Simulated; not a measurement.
**C7H18AuPS: a spread of methods and bases**

Aim: run C7H18AuPS under a spread of inputs, and see what each costs and gives.

The runs use an electronic-structure code, Gaussian basis; the settings change from run to run.

**1. The geometry**

The geometry comes from an earlier relaxation with PBE0-D4 in a triple-zeta def2 set; it is a stationary point, not always the lowest conformer. Au takes a core potential in def2 sets; no spin-orbit term is included.

SMILES `CC[P+](CC)(CC)[Au-][S]C`, 28 atoms, charge 0, spin multiplicity 1.

Atoms are counted from 1 here; the program's logs count them from 0.

Bond lengths: C1–C2 1.521 Å, C1–H11 1.092 Å, C1–H12 1.092 Å, C1–H13 1.092 Å, C2–P3 1.828 Å, C2–H14 1.093 Å, C2–H15 1.095 Å, P3–C4 1.829 Å, P3–C6 1.827 Å, P3–Au8 2.271 Å, C4–C5 1.520 Å, C4–H16 1.094 Å, C4–H17 1.093 Å, C5–H18 1.092 Å, C5–H19 1.092 Å, C5–H20 1.092 Å, C6–C7 1.521 Å, C6–H21 1.094 Å and more. Angles: C2–C1–H11 110.9°, C2–C1–H12 110.6°, C2–C1–H13 111.7°, H11–C1–H12 108.1°, H11–C1–H13 107.8°, H12–C1–H13 107.5°, C1–C2–P3 112.7°, C1–C2–H14 110.2°, C1–C2–H15 111.4°, P3–C2–H14 106.1°, P3–C2–H15 109.1°, H14–C2–H15 107.0°, C2–P3–C4 105.3°, C2–P3–C6 104.0°, C2–P3–Au8 114.4°, C4–P3–C6 104.7°, C4–P3–Au8 112.9°, C6–P3–Au8 114.6° and more.

Coordinates:

```xyz
28
C7H18AuPS
C    -1.23650   -0.34387   -2.37750
C    -0.83861    0.69797   -1.34366
P    -0.40386   -0.03930    0.27129
C    -1.94318   -0.82242    0.87409
C    -3.19207    0.04398    0.88368
C    -0.16041    1.40415    1.36506
C     1.12134    2.16582    1.06185
Au    1.35045   -1.47966    0.20225
S     3.07075   -2.99534    0.15486
C     4.51787   -2.01659   -0.35233
H    -0.45223   -1.09471   -2.49621
H    -1.40910    0.12391   -3.34868
H    -2.15486   -0.86305   -2.09421
H     0.04926    1.24134   -1.67827
H    -1.63101    1.43881   -1.19704
H    -1.71006   -1.19071    1.87773
H    -2.08951   -1.71534    0.26009
H    -3.45463    0.38835   -0.11876
H    -4.04327   -0.52360    1.26598
H    -3.07404    0.92288    1.52034
H    -1.03228    2.06125    1.29184
H    -0.13423    1.01000    2.38556
H     1.10586    2.60044    0.06007
H     1.25883    2.98342    1.77227
H     1.99019    1.50752    1.12746
H     5.36756   -2.70032   -0.39392
H     4.74543   -1.22907    0.36611
H     4.38233   -1.57585   -1.33994
```

**2. LC-wPBE/def2-mTZVPP**

Options: charge +1, multiplicity 2.

in.yaml

```yaml
crystal:
  periodic: [false, false, false]
  atoms:
    - {symbol: C, position_ang: [-1.236496, -0.343867, -2.377496]}
    - {symbol: C, position_ang: [-0.838614, 0.697967, -1.343660]}
    - {symbol: P, position_ang: [-0.403861, -0.039303, 0.271286]}
    - {symbol: C, position_ang: [-1.943182, -0.822421, 0.874086]}
    - {symbol: C, position_ang: [-3.192074, 0.043977, 0.883682]}
    - {symbol: C, position_ang: [-0.160408, 1.404153, 1.365062]}
    - {symbol: C, position_ang: [1.121339, 2.165818, 1.061849]}
    - {symbol: Au, position_ang: [1.350450, -1.479656, 0.202245]}
    - {symbol: S, position_ang: [3.070747, -2.995345, 0.154858]}
    - {symbol: C, position_ang: [4.517870, -2.016593, -0.352328]}
    - {symbol: H, position_ang: [-0.452234, -1.094706, -2.496215]}
    - {symbol: H, position_ang: [-1.409103, 0.123911, -3.348681]}
    - {symbol: H, position_ang: [-2.154856, -0.863049, -2.094206]}
    - {symbol: H, position_ang: [0.049255, 1.241340, -1.678275]}
    - {symbol: H, position_ang: [-1.631008, 1.438814, -1.197042]}
    - {symbol: H, position_ang: [-1.710063, -1.190708, 1.877732]}
    - {symbol: H, position_ang: [-2.089513, -1.715340, 0.260090]}
    - {symbol: H, position_ang: [-3.454628, 0.388348, -0.118760]}
    - {symbol: H, position_ang: [-4.043274, -0.523601, 1.265982]}
    - {symbol: H, position_ang: [-3.074037, 0.922882, 1.520337]}
    - {symbol: H, position_ang: [-1.032279, 2.061253, 1.291841]}
    - {symbol: H, position_ang: [-0.134225, 1.010000, 2.385557]}
    - {symbol: H, position_ang: [1.105857, 2.600440, 0.060070]}
    - {symbol: H, position_ang: [1.258826, 2.983421, 1.772274]}
    - {symbol: H, position_ang: [1.990192, 1.507518, 1.127460]}
    - {symbol: H, position_ang: [5.367558, -2.700322, -0.393922]}
    - {symbol: H, position_ang: [4.745427, -1.229068, 0.366113]}
    - {symbol: H, position_ang: [4.382327, -1.575854, -1.339939]}
basis:
  gaussian: {orbitals: def2-mTZVPP}
total_charge: 1
magnetization: {spin_polarized: true, initial_magnetization: 1}
hamiltonian: {xc: {name: LC-wPBE}}
output: {forces: true}
```

On the command line:

```bash
dft run in.yaml --threads 11 --pin off --events-out ev --progress --plain --max-ram 174080MiB --backend cuda --devices 0, --max-vram 75GiB
```

Log, shortened:

```text
Functional definition: LC-wPBE
  name "LC-wPBE"
  cite "Vydrov & Scuseria, J. Chem. Phys. 125, 234109 (2006) doi:10.1063/1.2409292"
  cite "Heyd & Scuseria, J. Chem. Phys. 120, 7274 (2004) doi:10.1063/1.1668634"
  cite "Ernzerhof & Perdew, J. Chem. Phys. 109, 3313 (1998) doi:10.1063/1.476928"
  cite "Perdew, Burke & Ernzerhof, Phys. Rev. Lett. 77, 3865 (1996) doi:10.1103/PhysRevLett.77.3865"
  parent pbe
[...]
3153 factors; their error is unknown
1030 factors; integrals over basis functions are off by at most 2.4e-5 eV
[...]
mean field -31359.18315081 eV, -1152.4287247746 hartree, gradient 5.2e-5 eV, S^2 0.756146; 2 other end points of the search recorded, 0 dependent functions left out
[...]
reference -31359.18315082 eV, -1152.4287247750 hartree; 55, 54 occupied and 258, 259 virtual orbitals, 3153 factors
Total energy: -31359.18315082 eV, -1152.4287247750 hartree
Atom 0 at    -1.236496    -0.343867    -2.377496 Å, force    -0.062361    -0.024029     0.012516 eV/Å
Atom 1 at    -0.838614     0.697967    -1.343660 Å, force     0.302213    -0.132374    -0.088435 eV/Å
Atom 2 at    -0.403861    -0.039303     0.271286 Å, force    -1.328325     1.080454     0.017464 eV/Å
Atom 3 at    -1.943182    -0.822421     0.874086 Å, force     0.243672    -0.333335     0.050146 eV/Å
Atom 4 at    -3.192074     0.043977     0.883682 Å, force     0.050104     0.147439    -0.063195 eV/Å
[...]
Atom 12 at    -2.154856    -0.863049    -2.094206 Å, force     0.018045     0.019888    -0.034395 eV/Å
Atom 13 at     0.049255     1.241340    -1.678275 Å, force    -0.051542     0.036917    -0.045980 eV/Å
Atom 14 at    -1.631008     1.438814    -1.197042 Å, force     0.072483    -0.075136     0.092228 eV/Å
Atom 15 at    -1.710063    -1.190708     1.877732 Å, force    -0.065957    -0.004616     0.012061 eV/Å
Atom 16 at    -2.089513    -1.715340     0.260090 Å, force    -0.065429    -0.007278     0.020016 eV/Å
Atom 17 at    -3.454628     0.388348    -0.118760 Å, force    -0.020220    -0.027969     0.032052 eV/Å
Atom 18 at    -4.043274    -0.523601     1.265982 Å, force     0.093798    -0.003124    -0.018433 eV/Å
Atom 19 at    -3.074037     0.922882     1.520337 Å, force    -0.030677    -0.041028     0.002080 eV/Å
Atom 20 at    -1.032279     2.061253     1.291841 Å, force     0.031567    -0.120870    -0.057996 eV/Å
Atom 21 at    -0.134225     1.010000     2.385557 Å, force    -0.027423     0.070805     0.013761 eV/Å
Atom 22 at     1.105857     2.600440     0.060070 Å, force     0.007482     0.021575     0.041977 eV/Å
Atom 23 at     1.258826     2.983421     1.772274 Å, force     0.003322    -0.059359    -0.039291 eV/Å
Atom 24 at     1.990192     1.507518     1.127460 Å, force     0.041745     0.056477     0.042936 eV/Å
Atom 25 at     5.367558    -2.700322    -0.393922 Å, force    -0.058280     0.044166     0.004033 eV/Å
Atom 26 at     4.745427    -1.229068     0.366113 Å, force    -0.261293     0.026887     0.083029 eV/Å
Atom 27 at     4.382327    -1.575854    -1.339939 Å, force    -0.273991     0.016334     0.022014 eV/Å
Dipole moment:     0.276946     0.235476    -0.081563 e Å
```

It took 18 s on 1 × H100 with 11 threads of AMD EPYC 7R13, shared host; peak host memory 1 GiB.

Largest force 1.712 eV/Å, ⟨S²⟩ 0.756.

**3. r2SCAN0/def2-SVPD**

Set apart from the defaults: atoms shaken by 0.08 Å, high accuracy.

in.yaml

```yaml
crystal:
  periodic: [false, false, false]
  atoms:
    - {symbol: C, position_ang: [-1.118538, -0.391213, -2.384831]}
    - {symbol: C, position_ang: [-0.823279, 0.612635, -1.445728]}
    - {symbol: P, position_ang: [-0.432217, -0.065632, 0.116305]}
    - {symbol: C, position_ang: [-1.942200, -0.761479, 0.866583]}
    - {symbol: C, position_ang: [-3.224608, 0.152156, 0.756530]}
    - {symbol: C, position_ang: [-0.095748, 1.287117, 1.295717]}
    - {symbol: C, position_ang: [1.188338, 2.137024, 1.171373]}
    - {symbol: Au, position_ang: [1.420698, -1.534439, 0.291575]}
    - {symbol: S, position_ang: [2.965910, -3.045212, 0.194939]}
    - {symbol: C, position_ang: [4.491527, -2.090837, -0.292157]}
    - {symbol: H, position_ang: [-0.553945, -1.099790, -2.593689]}
    - {symbol: H, position_ang: [-1.270109, 0.126925, -3.302933]}
    - {symbol: H, position_ang: [-2.027089, -0.871486, -2.054971]}
    - {symbol: H, position_ang: [-0.009682, 1.137499, -1.854562]}
    - {symbol: H, position_ang: [-1.619509, 1.367967, -1.316004]}
    - {symbol: H, position_ang: [-1.686211, -1.210047, 1.816426]}
    - {symbol: H, position_ang: [-2.125589, -1.645244, 0.421928]}
    - {symbol: H, position_ang: [-3.400539, 0.285324, -0.058446]}
    - {symbol: H, position_ang: [-4.103116, -0.676646, 1.254579]}
    - {symbol: H, position_ang: [-3.094090, 0.943913, 1.513797]}
    - {symbol: H, position_ang: [-0.993087, 1.969009, 1.439735]}
    - {symbol: H, position_ang: [-0.105224, 0.996074, 2.435713]}
    - {symbol: H, position_ang: [1.206622, 2.506048, 0.100706]}
    - {symbol: H, position_ang: [1.196316, 3.034364, 1.844784]}
    - {symbol: H, position_ang: [1.851888, 1.409828, 1.257093]}
    - {symbol: H, position_ang: [5.296269, -2.694104, -0.582768]}
    - {symbol: H, position_ang: [4.643116, -1.305882, 0.485531]}
    - {symbol: H, position_ang: [4.310413, -1.665152, -1.326697]}
basis:
  gaussian: {orbitals: def2-SVPD}
hamiltonian: {xc: {name: r2SCAN0}}
accuracy: high
output: {forces: true}
```

Same command.

Log, shortened:

```text
Functional definition: r2SCAN0
  name "r2SCAN0"
  cite "Bursch, Neugebauer, Ehlert & Grimme, J. Chem. Phys. 156, 134105 (2022) doi:10.1063/5.0086040"
  cite "Furness, Kaplan, Ning, Perdew & Sun, J. Phys. Chem. Lett. 11, 8208 (2020) doi:10.1021/acs.jpclett.0c02405"
  cite "Furness, Kaplan, Ning, Perdew & Sun, J. Phys. Chem. Lett. 11, 9248 (2020) doi:10.1021/acs.jpclett.0c03077"
  parent r2scan
[...]
7478 factors; integrals over basis functions are off by at most 4.5e-8 eV
[...]
mean field -31349.41804631 eV, -1152.0698638033 hartree, gradient 7.7e-8 eV, S^2 0.000000; 0 other end points of the search recorded, 0 dependent functions left out
[...]
reference -31349.41804785 eV, -1152.0698638599 hartree; 55, 55 occupied and 315, 315 virtual orbitals, 7478 factors
Total energy: -31349.41804785 eV, -1152.0698638599 hartree
[...]
Atom 18 at    -4.103116    -0.676646     1.254579 Å, force     2.232363     2.913937    -1.620250 eV/Å
Atom 19 at    -3.094090     0.943913     1.513797 Å, force    -0.563715     0.140290    -0.982258 eV/Å
Atom 20 at    -0.993087     1.969009     1.439735 Å, force     0.584099    -0.418237    -1.026958 eV/Å
Atom 21 at    -0.105224     0.996074     2.435713 Å, force     0.187327    -0.755908    -2.204682 eV/Å
Atom 22 at     1.206622     2.506048     0.100706 Å, force     0.357046    -0.092049     1.086592 eV/Å
Atom 23 at     1.196316     3.034364     1.844784 Å, force     0.268843    -1.195011    -0.360187 eV/Å
Atom 24 at     1.851888     1.409828     1.257093 Å, force     4.392380    -2.630938     0.841213 eV/Å
Atom 25 at     5.296269    -2.694104    -0.582768 Å, force     1.602980    -1.490747     0.743295 eV/Å
Atom 26 at     4.643116    -1.305882     0.485531 Å, force     0.523978    -0.618004    -0.844014 eV/Å
Atom 27 at     4.310413    -1.665152    -1.326697 Å, force    -0.232147     0.350593     1.271891 eV/Å
Dipole moment:    -1.184025     1.218932    -0.211970 e Å
```

It took 17 s on 1 × H100 with 11 threads of AMD EPYC 7R13, shared host; peak host memory 1.9 GiB.

Largest force 22.564 eV/Å, dipole 8.23 D.

**4. BLYP/def2-TZVPP**

Set apart from the defaults: atoms shaken by 0.15 Å, a grid of angular degree 23.

in.yaml

```yaml
crystal:
  periodic: [false, false, false]
  atoms:
    - {symbol: C, position_ang: [-1.285553, -0.274773, -2.293579]}
    - {symbol: C, position_ang: [-0.940675, 1.018689, -1.329129]}
    - {symbol: P, position_ang: [-0.379834, 0.112272, 0.427704]}
    - {symbol: C, position_ang: [-2.114459, -0.896281, 0.728352]}
    - {symbol: C, position_ang: [-3.108705, 0.141925, 0.984603]}
    - {symbol: C, position_ang: [-0.049498, 1.186962, 1.435323]}
    - {symbol: C, position_ang: [1.324884, 2.257961, 1.151407]}
    - {symbol: Au, position_ang: [1.527678, -1.610538, 0.212666]}
    - {symbol: S, position_ang: [2.952748, -3.124196, 0.280291]}
    - {symbol: C, position_ang: [4.346158, -2.069967, -0.461789]}
    - {symbol: H, position_ang: [-0.428952, -1.271870, -2.289813]}
    - {symbol: H, position_ang: [-1.526046, 0.073809, -3.224202]}
    - {symbol: H, position_ang: [-2.159272, -0.803735, -2.115329]}
    - {symbol: H, position_ang: [0.068998, 1.166837, -1.698419]}
    - {symbol: H, position_ang: [-1.539101, 1.439600, -1.518322]}
    - {symbol: H, position_ang: [-1.708341, -1.078404, 1.734360]}
    - {symbol: H, position_ang: [-2.157900, -1.876005, 0.189615]}
    - {symbol: H, position_ang: [-3.385471, 0.584210, -0.161682]}
    - {symbol: H, position_ang: [-3.859322, -0.301349, 1.359646]}
    - {symbol: H, position_ang: [-3.283389, 0.716727, 1.554963]}
    - {symbol: H, position_ang: [-1.001749, 2.147112, 1.434234]}
    - {symbol: H, position_ang: [-0.320839, 1.110157, 2.302447]}
    - {symbol: H, position_ang: [1.163174, 2.785028, 0.073572]}
    - {symbol: H, position_ang: [1.133652, 2.984764, 1.745115]}
    - {symbol: H, position_ang: [2.240525, 1.523402, 1.052059]}
    - {symbol: H, position_ang: [5.357921, -2.643059, -0.354019]}
    - {symbol: H, position_ang: [4.584868, -1.079494, 0.379923]}
    - {symbol: H, position_ang: [4.428705, -1.473768, -1.379731]}
basis:
  gaussian: {orbitals: def2-TZVPP, final_grid: {core_spheres: 8, valence_spheres: 7, degree: 23}}
hamiltonian: {xc: {name: BLYP}}
output: {forces: true}
```

Same command.

Log, shortened:

```text
Functional definition: BLYP
  name "BLYP"
  cite "Becke, Phys. Rev. A 38, 3098 (1988) doi:10.1103/PhysRevA.38.3098"
  cite "Lee, Yang & Parr, Phys. Rev. B 37, 785 (1988) doi:10.1103/PhysRevB.37.785"
[...]
3266 factors; their error is unknown
[...]
mean field -31354.45888574 eV, -1152.2551112354 hartree, gradient 7.3e-5 eV, S^2 0.000000; 0 other end points of the search recorded, 0 dependent functions left out
[...]
reference -31354.45937853 eV, -1152.2551293450 hartree; 55, 55 occupied and 554, 554 virtual orbitals, 3266 factors
Total energy: -31354.45937853 eV, -1152.2551293450 hartree
Atom 0 at    -1.285553    -0.274773    -2.293579 Å, force     3.798224    -2.273931     2.329312 eV/Å
Atom 1 at    -0.940675     1.018689    -1.329129 Å, force    26.617863   -22.965216     7.021841 eV/Å
Atom 2 at    -0.379834     0.112272     0.427704 Å, force    -3.003944    -9.361587   -11.347253 eV/Å
[...]
Atom 18 at    -3.859322    -0.301349     1.359646 Å, force    -6.881501    -4.730713     1.240877 eV/Å
Atom 19 at    -3.283389     0.716727     1.554963 Å, force    -0.469504    15.006777    13.547564 eV/Å
Atom 20 at    -1.001749     2.147112     1.434234 Å, force     1.829194    -1.811290    -0.614313 eV/Å
Atom 21 at    -0.320839     1.110157     2.302447 Å, force    -1.258694    -1.725489    10.247948 eV/Å
Atom 22 at     1.163174     2.785028     0.073572 Å, force     0.288703    -1.540753     2.035070 eV/Å
Atom 23 at     1.133652     2.984764     1.745115 Å, force    -0.061894     4.511500     4.791664 eV/Å
Atom 24 at     2.240525     1.523402     1.052059 Å, force    -1.370367     1.999672     0.850760 eV/Å
Atom 25 at     5.357921    -2.643059    -0.354019 Å, force    -1.670158     0.561427    -0.291128 eV/Å
Atom 26 at     4.584868    -1.079494     0.379923 Å, force    -0.632313    -2.638455    -1.989892 eV/Å
Atom 27 at     4.428705    -1.473768    -1.379731 Å, force    -1.024964    -0.756851    -0.415231 eV/Å
Dipole moment:    -1.026197     1.177631     0.238492 e Å
```

Run time: 12 s. Hardware: 1 × H100 with 11 threads of AMD EPYC 7R13, shared host; peak host memory 1.1 GiB.

Largest force 35.850 eV/Å, dipole 7.59 D.

**5. PBE0-DH/def2-mTZVPP**

This run has charge -1, multiplicity 2.

in.yaml

```yaml
crystal:
  periodic: [false, false, false]
  atoms:
    - {symbol: C, position_ang: [-1.236496, -0.343867, -2.377496]}
    - {symbol: C, position_ang: [-0.838614, 0.697967, -1.343660]}
    - {symbol: P, position_ang: [-0.403861, -0.039303, 0.271286]}
    - {symbol: C, position_ang: [-1.943182, -0.822421, 0.874086]}
    - {symbol: C, position_ang: [-3.192074, 0.043977, 0.883682]}
    - {symbol: C, position_ang: [-0.160408, 1.404153, 1.365062]}
    - {symbol: C, position_ang: [1.121339, 2.165818, 1.061849]}
    - {symbol: Au, position_ang: [1.350450, -1.479656, 0.202245]}
    - {symbol: S, position_ang: [3.070747, -2.995345, 0.154858]}
    - {symbol: C, position_ang: [4.517870, -2.016593, -0.352328]}
    - {symbol: H, position_ang: [-0.452234, -1.094706, -2.496215]}
    - {symbol: H, position_ang: [-1.409103, 0.123911, -3.348681]}
    - {symbol: H, position_ang: [-2.154856, -0.863049, -2.094206]}
    - {symbol: H, position_ang: [0.049255, 1.241340, -1.678275]}
    - {symbol: H, position_ang: [-1.631008, 1.438814, -1.197042]}
    - {symbol: H, position_ang: [-1.710063, -1.190708, 1.877732]}
    - {symbol: H, position_ang: [-2.089513, -1.715340, 0.260090]}
    - {symbol: H, position_ang: [-3.454628, 0.388348, -0.118760]}
    - {symbol: H, position_ang: [-4.043274, -0.523601, 1.265982]}
    - {symbol: H, position_ang: [-3.074037, 0.922882, 1.520337]}
    - {symbol: H, position_ang: [-1.032279, 2.061253, 1.291841]}
    - {symbol: H, position_ang: [-0.134225, 1.010000, 2.385557]}
    - {symbol: H, position_ang: [1.105857, 2.600440, 0.060070]}
    - {symbol: H, position_ang: [1.258826, 2.983421, 1.772274]}
    - {symbol: H, position_ang: [1.990192, 1.507518, 1.127460]}
    - {symbol: H, position_ang: [5.367558, -2.700322, -0.393922]}
    - {symbol: H, position_ang: [4.745427, -1.229068, 0.366113]}
    - {symbol: H, position_ang: [4.382327, -1.575854, -1.339939]}
basis:
  gaussian: {orbitals: def2-mTZVPP}
total_charge: -1
magnetization: {spin_polarized: true, initial_magnetization: 1}
hamiltonian: {xc: {name: PBE0-DH}}
```

Launched as before.

Log, shortened:

```text
Functional definition: PBE0-DH
  name "PBE0-DH"
  cite "Brémond & Adamo, J. Chem. Phys. 135, 024106 (2011) doi:10.1063/1.3604569"
  cite "Perdew, Burke & Ernzerhof, Phys. Rev. Lett. 77, 3865 (1996) doi:10.1103/PhysRevLett.77.3865"
[...]
3024 factors; integrals over basis functions are off by at most 1.3e-3 eV
[...]
mean field -31347.07333619 eV, -1151.9836972957 hartree, gradient 8.0e-6 eV, S^2 0.756050; 5 other end points of the search recorded, 0 dependent functions left out
17 core orbitals not correlated: weight in the atoms' cores, before any rotation towards them, 1.000 or more for the frozen orbitals, at most 0.000 for the correlated occupied ones
reference -31347.07337198 eV, -1151.9836986109 hartree; 39, 38 occupied and 257, 258 virtual orbitals, 3024 factors
second order -54.14088591 eV of doubles, -0.00000000 eV of singles
Total energy: -31353.84098272 eV, -1152.2324037183 hartree
```

Wall time 15 s (1 × H100 with 11 threads of AMD EPYC 7R13, shared host); peak host memory 1.6 GiB.

⟨S²⟩ 0.756.

**6. rPW86-PBE/ANO-RCC-VTZP**

Set apart from the defaults: D3(BJ) with three-body dispersion.

in.yaml, as its differences from that of step 5:

```diff
@@ -32,5 +32,3 @@
 basis:
-  gaussian: {orbitals: def2-mTZVPP}
-total_charge: -1
-magnetization: {spin_polarized: true, initial_magnetization: 1}
-hamiltonian: {xc: {name: PBE0-DH}}
+  gaussian: {orbitals: ANO-RCC-VTZP}
+hamiltonian: {xc: {name: rPW86-PBE}, dispersion: d3bjatm}
```

The command is unchanged.

Log:

```text
Functional definition: rPW86-PBE
  name "rPW86-PBE"
  cite "Murray, Lee & Langreth, J. Chem. Theory Comput. 5, 2754 (2009) doi:10.1021/ct900365q"
  cite "Perdew, Burke & Ernzerhof, Phys. Rev. Lett. 77, 3865 (1996) doi:10.1103/PhysRevLett.77.3865"
  parent pbe
  exchange = rpw86_x
  correlation = pbe_c
4117 factors; their error is unknown
mean field evaluation 1: about -545329.6617 eV, gradient 1.3e2 eV
mean field evaluation 2: about -545245.4725 eV, gradient 2.1e2 eV
mean field evaluation 4: about -545368.0281 eV, gradient 3.5e1 eV
mean field evaluation 8: about -545369.6639 eV, gradient 3.9e-1 eV
mean field evaluation 16: about -545369.5303 eV, gradient 7.8e-3 eV
mean field -545369.53029052 eV, -20041.9605734319 hartree, gradient 6.6e-5 eV, S^2 0.000000; 0 other end points of the search recorded, 0 dependent functions left out
reference -545369.53053563 eV, -20041.9605824395 hartree; 85, 85 occupied and 529, 529 virtual orbitals, 4117 factors
Total energy: -545370.46733322 eV, -20041.9950091160 hartree
Relativity: scalar
```

It took 17 s on 1 × H100 with 11 threads of AMD EPYC 7R13, shared host; peak host memory 1.8 GiB.

[end of part 1 of 2]
